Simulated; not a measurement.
# TiSiH₂ (quintet): wB97M-V, B2PLYP over a scan of the distance Ti1–Si2, def2-SVP, part 2 of 3

Gaussian basis; def2-SVP, all electrons in the functionals, frozen cores in the correlation of double hybrids and RPA. The steps go on from the part before.

## Step 9: wB97M-V, 4.717 Å

in.yaml

```yaml
crystal:
  periodic: [false, false, false]
  atoms:
    - {symbol: Ti, position_ang: [0.000000, 0.000000, 1.677488]}
    - {symbol: Si, position_ang: [0.000000, 0.000000, -3.039512]}
    - {symbol: H, position_ang: [0.000000, 1.527869, 2.514971]}
    - {symbol: H, position_ang: [0.000000, -1.527869, 2.514971]}
basis:
  gaussian: {orbitals: def2-SVP}
magnetization: {spin_polarized: true, initial_magnetization: 4}
hamiltonian: {xc: {name: wB97M-V}}
output: {forces: true, orbitals: {seedname: orbitals}}
```

The run is started by

```bash
> dft run in.yaml --threads 1 --pin off --events-out ev --progress --plain --max-ram 2393MiB
```

Output:

```text
Functional definition: wB97M-V
  name "wB97M-V"
  cite "Mardirossian & Head-Gordon, J. Chem. Phys. 144, 214110 (2016) doi:10.1063/1.4952647"
  cite "Becke, J. Chem. Phys. 107, 8554 (1997) doi:10.1063/1.475007"
  cite "Vydrov & Van Voorhis, J. Chem. Phys. 133, 244103 (2010) doi:10.1063/1.3521275"
  # Of w^i u^j: cxij and so on, Table III.
  parameter omega = 0.3/bohr
  parameter cx = 0.15
  parameter cx01 = 1.007
  parameter cx10 = 0.259
  parameter css00 = 0.443
  parameter css04 = -1.437
  parameter css10 = -4.535
  parameter css20 = -3.390
  parameter css43 = 4.278
  parameter cos00 = 1.000
  parameter cos10 = 1.358
  parameter cos20 = 2.924
  parameter cos21 = -8.812
  parameter cos60 = -1.390
  parameter cos61 = 9.142
  parameter b = 6.0
  parameter c = 0.01
  gx(w, u) = 1 - cx + cx01*u + cx10*w
  gss(w, u) = css00 + css04*u^4 + css10*w + css20*w^2 + css43*w^4*u^3
  gos(w, u) = cos00 + cos10*w + (cos20 + cos21*u)*w^2 + (cos60 + cos61*u)*w^6
  exchange = spin_sum(e_x_unif_sr(omega)*gx(b97_w, b97_u_x)) + cx*exact_x_sr(omega) + exact_x_lr(omega)
  correlation = spin_sum(e_c_pw_mod_same_spin*gss(b97_w, b97_u_same))
      + integral(e_c_pw_mod_opposite_spin*gos(b97_w_opposite, b97_u_opposite)) + vv10(b, c)
624 factors; integrals over basis functions are off by at most 1.0e-3 eV
175 factors; integrals over basis functions are off by at most 2.3e-4 eV
mean field evaluation 1: about -31008.3079 eV, gradient 1.1e1 eV
mean field evaluation 2: about -31009.5948 eV, gradient 5.1e0 eV
mean field evaluation 4: about -31009.8628 eV, gradient 5.9e-1 eV
mean field evaluation 8: about -31009.8916 eV, gradient 2.5e-1 eV
mean field evaluation 16: about -31010.3867 eV, gradient 4.7e0 eV
mean field evaluation 32: about -31010.6270 eV, gradient 3.1e-1 eV
mean field evaluation 64: about -31010.6507 eV, gradient 9.5e-8 eV
mean field evaluation 96: about -31010.6067 eV, gradient 3.4e-3 eV
mean field -31010.65067418 eV, -1139.6203925021 hartree, gradient 8.3e-11 eV, S^2 6.010135; 5 other end points of the search recorded, 0 dependent functions left out
the calculation of the forces begins
reference -31010.65073491 eV, -1139.6203947340 hartree; 21, 17 occupied and 38, 42 virtual orbitals, 624 factors
Total energy: -31010.65073491 eV, -1139.6203947340 hartree
Atom 0 at     0.000000     0.000000     1.677488 Å, force     0.000000    -0.000000    -0.216106 eV/Å
Atom 1 at     0.000000     0.000000    -3.039512 Å, force     0.000000     0.000000     0.060307 eV/Å
Atom 2 at     0.000000     1.527869     2.514971 Å, force    -0.000000     0.198535     0.077900 eV/Å
Atom 3 at     0.000000    -1.527869     2.514971 Å, force    -0.000000    -0.198535     0.077900 eV/Å
Dipole moment:     0.000000     0.000000    -0.885358 e Å
```

It took 1.8 min on 1 thread of Intel Xeon 6975P-C, shared host; peak memory 0.33 GiB.

From the report: ⟨S²⟩ of the determinant 6.010 (pure quintet: 6.00).

From 2.493 Å: +150.1 kJ/mol.

## Step 10: wB97M-V, 5.599 Å

in.yaml

```yaml
crystal:
  periodic: [false, false, false]
  atoms:
    - {symbol: Ti, position_ang: [0.000000, 0.000000, 0.981009]}
    - {symbol: Si, position_ang: [0.000000, 0.000000, -4.617992]}
    - {symbol: H, position_ang: [0.000000, 1.527869, 1.818492]}
    - {symbol: H, position_ang: [0.000000, -1.527869, 1.818492]}
basis:
  gaussian: {orbitals: def2-SVP}
magnetization: {spin_polarized: true, initial_magnetization: 4}
hamiltonian: {xc: {name: wB97M-V}}
output: {forces: true, orbitals: {seedname: orbitals}}
```

The command is unchanged.

Output:

```text
Functional definition: wB97M-V
  name "wB97M-V"
  cite "Mardirossian & Head-Gordon, J. Chem. Phys. 144, 214110 (2016) doi:10.1063/1.4952647"
  cite "Becke, J. Chem. Phys. 107, 8554 (1997) doi:10.1063/1.475007"
  cite "Vydrov & Van Voorhis, J. Chem. Phys. 133, 244103 (2010) doi:10.1063/1.3521275"
  # Of w^i u^j: cxij and so on, Table III.
  parameter omega = 0.3/bohr
  parameter cx = 0.15
  parameter cx01 = 1.007
  parameter cx10 = 0.259
  parameter css00 = 0.443
  parameter css04 = -1.437
  parameter css10 = -4.535
  parameter css20 = -3.390
  parameter css43 = 4.278
  parameter cos00 = 1.000
  parameter cos10 = 1.358
  parameter cos20 = 2.924
  parameter cos21 = -8.812
  parameter cos60 = -1.390
  parameter cos61 = 9.142
  parameter b = 6.0
  parameter c = 0.01
  gx(w, u) = 1 - cx + cx01*u + cx10*w
  gss(w, u) = css00 + css04*u^4 + css10*w + css20*w^2 + css43*w^4*u^3
  gos(w, u) = cos00 + cos10*w + (cos20 + cos21*u)*w^2 + (cos60 + cos61*u)*w^6
  exchange = spin_sum(e_x_unif_sr(omega)*gx(b97_w, b97_u_x)) + cx*exact_x_sr(omega) + exact_x_lr(omega)
  correlation = spin_sum(e_c_pw_mod_same_spin*gss(b97_w, b97_u_same))
      + integral(e_c_pw_mod_opposite_spin*gos(b97_w_opposite, b97_u_opposite)) + vv10(b, c)
624 factors; integrals over basis functions are off by at most 1.0e-3 eV
176 factors; integrals over basis functions are off by at most 2.5e-4 eV
mean field evaluation 1: about -31009.0908 eV, gradient 9.8e0 eV
mean field evaluation 2: about -31009.6840 eV, gradient 4.8e0 eV
mean field evaluation 4: about -31009.8351 eV, gradient 5.1e-1 eV
mean field evaluation 8: about -31009.8720 eV, gradient 3.0e-1 eV
mean field evaluation 16: about -31010.4211 eV, gradient 2.4e-2 eV
mean field evaluation 32: about -31010.6162 eV, gradient 3.7e-2 eV
mean field evaluation 64: about -31010.0923 eV, gradient 1.5e0 eV
mean field evaluation 96: about -31010.6152 eV, gradient 1.3e-2 eV
mean field -31010.61526861 eV, -1139.6190913713 hartree, gradient 1.9e-10 eV, S^2 6.010893; 5 other end points of the search recorded, 0 dependent functions left out
the calculation of the forces begins
reference -31010.61533392 eV, -1139.6190937716 hartree; 21, 17 occupied and 38, 42 virtual orbitals, 624 factors
Total energy: -31010.61533392 eV, -1139.6190937716 hartree
Atom 0 at     0.000000     0.000000     0.981009 Å, force    -0.000000     0.000000    -0.147754 eV/Å
Atom 1 at     0.000000     0.000000    -4.617992 Å, force    -0.000000    -0.000000     0.025458 eV/Å
Atom 2 at     0.000000     1.527869     1.818492 Å, force    -0.000000     0.168873     0.061148 eV/Å
Atom 3 at     0.000000    -1.527869     1.818492 Å, force    -0.000000    -0.168873     0.061148 eV/Å
Dipole moment:    -0.000000     0.000000    -0.795254 e Å
```

It took 98 s on 1 thread of Intel Xeon 6975P-C, shared host; peak memory 0.34 GiB.

From the report: ⟨S²⟩ of the determinant 6.011 (pure quintet: 6.00).

From 2.493 Å: +153.5 kJ/mol.

## Step 11: wB97M-V, 6.886 Å

in.yaml

```yaml
crystal:
  periodic: [false, false, false]
  atoms:
    - {symbol: Ti, position_ang: [0.000000, 0.000000, 1.302759]}
    - {symbol: Si, position_ang: [0.000000, 0.000000, -5.583242]}
    - {symbol: H, position_ang: [0.000000, 1.527869, 2.140242]}
    - {symbol: H, position_ang: [0.000000, -1.527869, 2.140242]}
basis:
  gaussian: {orbitals: def2-SVP}
magnetization: {spin_polarized: true, initial_magnetization: 4}
hamiltonian: {xc: {name: wB97M-V}}
output: {forces: true, orbitals: {seedname: orbitals}}
```

Same command.

Output:

```text
Functional definition: wB97M-V
  name "wB97M-V"
  cite "Mardirossian & Head-Gordon, J. Chem. Phys. 144, 214110 (2016) doi:10.1063/1.4952647"
  cite "Becke, J. Chem. Phys. 107, 8554 (1997) doi:10.1063/1.475007"
  cite "Vydrov & Van Voorhis, J. Chem. Phys. 133, 244103 (2010) doi:10.1063/1.3521275"
  # Of w^i u^j: cxij and so on, Table III.
  parameter omega = 0.3/bohr
  parameter cx = 0.15
  parameter cx01 = 1.007
  parameter cx10 = 0.259
  parameter css00 = 0.443
  parameter css04 = -1.437
  parameter css10 = -4.535
  parameter css20 = -3.390
  parameter css43 = 4.278
  parameter cos00 = 1.000
  parameter cos10 = 1.358
  parameter cos20 = 2.924
  parameter cos21 = -8.812
  parameter cos60 = -1.390
  parameter cos61 = 9.142
  parameter b = 6.0
  parameter c = 0.01
  gx(w, u) = 1 - cx + cx01*u + cx10*w
  gss(w, u) = css00 + css04*u^4 + css10*w + css20*w^2 + css43*w^4*u^3
  gos(w, u) = cos00 + cos10*w + (cos20 + cos21*u)*w^2 + (cos60 + cos61*u)*w^6
  exchange = spin_sum(e_x_unif_sr(omega)*gx(b97_w, b97_u_x)) + cx*exact_x_sr(omega) + exact_x_lr(omega)
  correlation = spin_sum(e_c_pw_mod_same_spin*gss(b97_w, b97_u_same))
      + integral(e_c_pw_mod_opposite_spin*gos(b97_w_opposite, b97_u_opposite)) + vv10(b, c)
624 factors; integrals over basis functions are off by at most 1.0e-3 eV
176 factors; integrals over basis functions are off by at most 2.6e-4 eV
mean field evaluation 1: about -31009.0740 eV, gradient 9.8e0 eV
mean field evaluation 2: about -31009.6647 eV, gradient 4.9e0 eV
mean field evaluation 4: about -31009.8201 eV, gradient 5.3e-1 eV
mean field evaluation 8: about -31009.8601 eV, gradient 3.4e-1 eV
mean field evaluation 16: about -31010.3946 eV, gradient 2.0e-2 eV
mean field evaluation 32: about -31010.5654 eV, gradient 4.9e-1 eV
mean field evaluation 64: about -31010.5953 eV, gradient 2.5e-10 eV
mean field evaluation 96: about -31010.5608 eV, gradient 6.7e-4 eV
mean field evaluation 128: about -31010.5953 eV, gradient 1.4e-10 eV
mean field -31010.59531147 eV, -1139.6183579602 hartree, gradient 1.4e-10 eV, S^2 6.011099; 5 other end points of the search recorded, 0 dependent functions left out
the calculation of the forces begins
reference -31010.59538004 eV, -1139.6183604800 hartree; 21, 17 occupied and 38, 42 virtual orbitals, 624 factors
Total energy: -31010.59538004 eV, -1139.6183604800 hartree
Atom 0 at     0.000000     0.000000     1.302759 Å, force    -0.000000    -0.000000    -0.120140 eV/Å
Atom 1 at     0.000000     0.000000    -5.583242 Å, force     0.000000    -0.000000     0.008708 eV/Å
Atom 2 at     0.000000     1.527869     2.140242 Å, force    -0.000000     0.159535     0.055716 eV/Å
Atom 3 at     0.000000    -1.527869     2.140242 Å, force     0.000000    -0.159535     0.055716 eV/Å
Dipole moment:     0.000000    -0.000000    -0.758457 e Å
```

Wall time 90 s (1 thread of Intel Xeon 6975P-C, shared host); peak memory 0.34 GiB.

From the report: ⟨S²⟩ of the determinant 6.011 (pure quintet: 6.00).

From 2.493 Å: +155.4 kJ/mol.

## Step 12: wB97M-V, 8.593 Å

in.yaml

```yaml
crystal:
  periodic: [false, false, false]
  atoms:
    - {symbol: Ti, position_ang: [0.000000, 0.000000, 1.729508]}
    - {symbol: Si, position_ang: [0.000000, 0.000000, -6.863492]}
    - {symbol: H, position_ang: [0.000000, 1.527869, 2.566992]}
    - {symbol: H, position_ang: [0.000000, -1.527869, 2.566992]}
basis:
  gaussian: {orbitals: def2-SVP}
magnetization: {spin_polarized: true, initial_magnetization: 4}
hamiltonian: {xc: {name: wB97M-V}}
output: {forces: true, orbitals: {seedname: orbitals}}
```

The command is unchanged.

Output:

```text
Functional definition: wB97M-V
  name "wB97M-V"
  cite "Mardirossian & Head-Gordon, J. Chem. Phys. 144, 214110 (2016) doi:10.1063/1.4952647"
  cite "Becke, J. Chem. Phys. 107, 8554 (1997) doi:10.1063/1.475007"
  cite "Vydrov & Van Voorhis, J. Chem. Phys. 133, 244103 (2010) doi:10.1063/1.3521275"
  # Of w^i u^j: cxij and so on, Table III.
  parameter omega = 0.3/bohr
  parameter cx = 0.15
  parameter cx01 = 1.007
  parameter cx10 = 0.259
  parameter css00 = 0.443
  parameter css04 = -1.437
  parameter css10 = -4.535
  parameter css20 = -3.390
  parameter css43 = 4.278
  parameter cos00 = 1.000
  parameter cos10 = 1.358
  parameter cos20 = 2.924
  parameter cos21 = -8.812
  parameter cos60 = -1.390
  parameter cos61 = 9.142
  parameter b = 6.0
  parameter c = 0.01
  gx(w, u) = 1 - cx + cx01*u + cx10*w
  gss(w, u) = css00 + css04*u^4 + css10*w + css20*w^2 + css43*w^4*u^3
  gos(w, u) = cos00 + cos10*w + (cos20 + cos21*u)*w^2 + (cos60 + cos61*u)*w^6
  exchange = spin_sum(e_x_unif_sr(omega)*gx(b97_w, b97_u_x)) + cx*exact_x_sr(omega) + exact_x_lr(omega)
  correlation = spin_sum(e_c_pw_mod_same_spin*gss(b97_w, b97_u_same))
      + integral(e_c_pw_mod_opposite_spin*gos(b97_w_opposite, b97_u_opposite)) + vv10(b, c)
624 factors; integrals over basis functions are off by at most 1.0e-3 eV
176 factors; integrals over basis functions are off by at most 2.7e-4 eV
mean field evaluation 1: about -31009.0863 eV, gradient 9.8e0 eV
mean field evaluation 2: about -31009.6523 eV, gradient 5.0e0 eV
mean field evaluation 4: about -31009.8112 eV, gradient 5.3e-1 eV
mean field evaluation 8: about -31009.8511 eV, gradient 3.4e-1 eV
mean field evaluation 16: about -31010.3856 eV, gradient 2.0e-2 eV
mean field evaluation 32: about -31010.5882 eV, gradient 3.9e-2 eV
mean field evaluation 64: about -31010.3855 eV, gradient 1.3e-6 eV
mean field evaluation 96: about -31010.5872 eV, gradient 5.2e-4 eV
mean field -31010.58722773 eV, -1139.6180608880 hartree, gradient 1.5e-10 eV, S^2 6.011136; 5 other end points of the search recorded, 0 dependent functions left out
the calculation of the forces begins
reference -31010.58729953 eV, -1139.6180635268 hartree; 21, 17 occupied and 38, 42 virtual orbitals, 624 factors
Total energy: -31010.58729953 eV, -1139.6180635268 hartree
Atom 0 at     0.000000     0.000000     1.729508 Å, force    -0.000000     0.000000    -0.110578 eV/Å
Atom 1 at     0.000000     0.000000    -6.863492 Å, force    -0.000000     0.000000     0.002148 eV/Å
Atom 2 at     0.000000     1.527869     2.566992 Å, force    -0.000000     0.157308     0.054215 eV/Å
Atom 3 at     0.000000    -1.527869     2.566992 Å, force     0.000000    -0.157308     0.054215 eV/Å
Dipole moment:    -0.000000     0.000000    -0.743795 e Å
```

It took 1.9 min on 1 thread of Intel Xeon 6975P-C, shared host; peak memory 0.37 GiB.

From the report: ⟨S²⟩ of the determinant 6.011 (pure quintet: 6.00).

From 2.493 Å: +156.2 kJ/mol.

## Step 13: B2PLYP, 2.040 Å

in.yaml

```yaml
crystal:
  periodic: [false, false, false]
  atoms:
    - {symbol: Ti, position_ang: [0.000000, 0.000000, 0.713189]}
    - {symbol: Si, position_ang: [0.000000, 0.000000, -1.326811]}
    - {symbol: H, position_ang: [0.000000, 1.527869, 1.550672]}
    - {symbol: H, position_ang: [0.000000, -1.527869, 1.550672]}
basis:
  gaussian: {orbitals: def2-SVP}
magnetization: {spin_polarized: true, initial_magnetization: 4}
hamiltonian: {xc: {name: B2PLYP}}
correlation: {electrons: outside_noble_gas}
```

Same command.

Output (excerpt; [...] marks lines left out):

```text
Functional definition: B2PLYP
  name "B2PLYP"
  cite "Grimme, J. Chem. Phys. 124, 034108 (2006) doi:10.1063/1.2148954"
  cite "Becke, Phys. Rev. A 38, 3098 (1988) doi:10.1103/PhysRevA.38.3098"
  cite "Lee, Yang & Parr, Phys. Rev. B 37, 785 (1988) doi:10.1103/PhysRevB.37.785"
[...]
622 factors; integrals over basis functions are off by at most 1.1e-3 eV
[...]
mean field -31001.14789319 eV, -1139.2711717420 hartree, gradient 5.0e-6 eV, S^2 6.037775; 4 other end points of the search recorded, 0 dependent functions left out
14 core orbitals not correlated: weight in the atoms' cores, before any rotation towards them, 0.997 or more for the frozen orbitals, at most 0.002 for the correlated occupied ones
reference -31001.14803432 eV, -1139.2711769284 hartree; 7, 3 occupied and 38, 42 virtual orbitals, 622 factors
second order -5.71243764 eV of doubles, -0.00000000 eV of singles
Total energy: -31002.69039248 eV, -1139.3278575455 hartree
```

Wall time 3.5 s (1 thread of Intel Xeon 6975P-C, shared host).

From the report: ⟨S²⟩ of the determinant 6.038 (pure quintet: 6.00).

## Step 14: B2PLYP, 2.251 Å

in.yaml

```yaml
crystal:
  periodic: [false, false, false]
  atoms:
    - {symbol: Ti, position_ang: [0.000000, 0.000000, 0.789194]}
    - {symbol: Si, position_ang: [0.000000, 0.000000, -1.461806]}
    - {symbol: H, position_ang: [0.000000, 1.527869, 1.626677]}
    - {symbol: H, position_ang: [0.000000, -1.527869, 1.626677]}
basis:
  gaussian: {orbitals: def2-SVP}
magnetization: {spin_polarized: true, initial_magnetization: 4}
hamiltonian: {xc: {name: B2PLYP}}
correlation: {electrons: outside_noble_gas}
```

Launched as before.

Output (excerpt; [...] marks lines left out):

```text
Functional definition: B2PLYP
  name "B2PLYP"
  cite "Grimme, J. Chem. Phys. 124, 034108 (2006) doi:10.1063/1.2148954"
  cite "Becke, Phys. Rev. A 38, 3098 (1988) doi:10.1103/PhysRevA.38.3098"
  cite "Lee, Yang & Parr, Phys. Rev. B 37, 785 (1988) doi:10.1103/PhysRevB.37.785"
[...]
622 factors; integrals over basis functions are off by at most 1.1e-3 eV
[...]
mean field -31002.27548284 eV, -1139.3126098974 hartree, gradient 8.7e-6 eV, S^2 6.036823; 4 other end points of the search recorded, 0 dependent functions left out
14 core orbitals not correlated: weight in the atoms' cores, before any rotation towards them, 0.999 or more for the frozen orbitals, at most 0.001 for the correlated occupied ones
reference -31002.27563410 eV, -1139.3126154561 hartree; 7, 3 occupied and 38, 42 virtual orbitals, 622 factors
second order -5.55943828 eV of doubles, -0.00000000 eV of singles
Total energy: -31003.77668244 eV, -1139.3677779649 hartree
```

Run time: 3.6 s. Hardware: 1 thread of Intel Xeon 6975P-C, shared host.

From the report: ⟨S²⟩ of the determinant 6.037 (pure quintet: 6.00).

## Step 15: B2PLYP, 2.493 Å

in.yaml

```yaml
crystal:
  periodic: [false, false, false]
  atoms:
    - {symbol: Ti, position_ang: [0.000000, 0.000000, 0.876466]}
    - {symbol: Si, position_ang: [0.000000, 0.000000, -1.616810]}
    - {symbol: H, position_ang: [0.000000, 1.527869, 1.713949]}
    - {symbol: H, position_ang: [0.000000, -1.527869, 1.713949]}
basis:
  gaussian: {orbitals: def2-SVP}
magnetization: {spin_polarized: true, initial_magnetization: 4}
hamiltonian: {xc: {name: B2PLYP}}
correlation: {electrons: outside_noble_gas}
```

Same command.

Output (excerpt; [...] marks lines left out):

```text
Functional definition: B2PLYP
  name "B2PLYP"
  cite "Grimme, J. Chem. Phys. 124, 034108 (2006) doi:10.1063/1.2148954"
  cite "Becke, Phys. Rev. A 38, 3098 (1988) doi:10.1103/PhysRevA.38.3098"
  cite "Lee, Yang & Parr, Phys. Rev. B 37, 785 (1988) doi:10.1103/PhysRevB.37.785"
[...]
622 factors; integrals over basis functions are off by at most 1.0e-3 eV
[...]
mean field -31002.63084184 eV, -1139.3256690996 hartree, gradient 6.4e-6 eV, S^2 6.039331; 6 other end points of the search recorded, 0 dependent functions left out
14 core orbitals not correlated: weight in the atoms' cores, before any rotation towards them, 0.999 or more for the frozen orbitals, at most 0.000 for the correlated occupied ones
reference -31002.63099971 eV, -1139.3256749014 hartree; 7, 3 occupied and 38, 42 virtual orbitals, 622 factors
second order -5.44780085 eV of doubles, -0.00000000 eV of singles
Total energy: -31004.10190594 eV, -1139.3797297083 hartree
```

It took 4.5 s on 1 thread of Intel Xeon 6975P-C, shared host.

From the report: ⟨S²⟩ of the determinant 6.039 (pure quintet: 6.00).

## Step 16: B2PLYP, 2.708 Å

in.yaml

```yaml
crystal:
  periodic: [false, false, false]
  atoms:
    - {symbol: Ti, position_ang: [0.000000, 0.000000, 0.953813]}
    - {symbol: Si, position_ang: [0.000000, 0.000000, -1.754187]}
    - {symbol: H, position_ang: [0.000000, 1.527869, 1.791296]}
    - {symbol: H, position_ang: [0.000000, -1.527869, 1.791296]}
basis:
  gaussian: {orbitals: def2-SVP}
magnetization: {spin_polarized: true, initial_magnetization: 4}
hamiltonian: {xc: {name: B2PLYP}}
correlation: {electrons: outside_noble_gas}
```

The command is unchanged.

Output (excerpt; [...] marks lines left out):

```text
Functional definition: B2PLYP
  name "B2PLYP"
  cite "Grimme, J. Chem. Phys. 124, 034108 (2006) doi:10.1063/1.2148954"
  cite "Becke, Phys. Rev. A 38, 3098 (1988) doi:10.1103/PhysRevA.38.3098"
  cite "Lee, Yang & Parr, Phys. Rev. B 37, 785 (1988) doi:10.1103/PhysRevB.37.785"
[...]
622 factors; integrals over basis functions are off by at most 1.0e-3 eV
[...]
mean field -31002.52776809 eV, -1139.3218812091 hartree, gradient 5.6e-6 eV, S^2 6.043034; 6 other end points of the search recorded, 0 dependent functions left out
14 core orbitals not correlated: weight in the atoms' cores, before any rotation towards them, 1.000 or more for the frozen orbitals, at most 0.000 for the correlated occupied ones
reference -31002.52792804 eV, -1139.3218870873 hartree; 7, 3 occupied and 38, 42 virtual orbitals, 622 factors
second order -5.37937938 eV of doubles, -0.00000000 eV of singles
Total energy: -31003.98036047 eV, -1139.3752629947 hartree
```

Wall time 4.8 s (1 thread of Intel Xeon 6975P-C, shared host).

From the report: ⟨S²⟩ of the determinant 6.043 (pure quintet: 6.00).

From 2.493 Å: +11.7 kJ/mol.

## Step 17: B2PLYP, 3.046 Å

in.yaml

```yaml
crystal:
  periodic: [false, false, false]
  atoms:
    - {symbol: Ti, position_ang: [0.000000, 0.000000, 1.075566]}
    - {symbol: Si, position_ang: [0.000000, 0.000000, -1.970434]}
    - {symbol: H, position_ang: [0.000000, 1.527869, 1.913049]}
    - {symbol: H, position_ang: [0.000000, -1.527869, 1.913049]}
basis:
  gaussian: {orbitals: def2-SVP}
magnetization: {spin_polarized: true, initial_magnetization: 4}
hamiltonian: {xc: {name: B2PLYP}}
correlation: {electrons: outside_noble_gas}
```

The command is unchanged.

Output (excerpt; [...] marks lines left out):

```text
Functional definition: B2PLYP
  name "B2PLYP"
  cite "Grimme, J. Chem. Phys. 124, 034108 (2006) doi:10.1063/1.2148954"
  cite "Becke, Phys. Rev. A 38, 3098 (1988) doi:10.1103/PhysRevA.38.3098"
  cite "Lee, Yang & Parr, Phys. Rev. B 37, 785 (1988) doi:10.1103/PhysRevB.37.785"
[...]
622 factors; integrals over basis functions are off by at most 1.0e-3 eV
[...]
mean field -31002.08906721 eV, -1139.3057592493 hartree, gradient 8.6e-6 eV, S^2 6.046742; 6 other end points of the search recorded, 0 dependent functions left out
14 core orbitals not correlated: weight in the atoms' cores, before any rotation towards them, 1.000 or more for the frozen orbitals, at most 0.000 for the correlated occupied ones
reference -31002.08922486 eV, -1139.3057650427 hartree; 7, 3 occupied and 38, 42 virtual orbitals, 622 factors
second order -5.16918612 eV of doubles, -0.00000000 eV of singles
Total energy: -31003.48490511 eV, -1139.3570553460 hartree
```

It took 7 s on 1 thread of Intel Xeon 6975P-C, shared host.

From the report: ⟨S²⟩ of the determinant 6.047 (pure quintet: 6.00).

From 2.493 Å: +59.5 kJ/mol.

(Continued in part 3 of 3.)
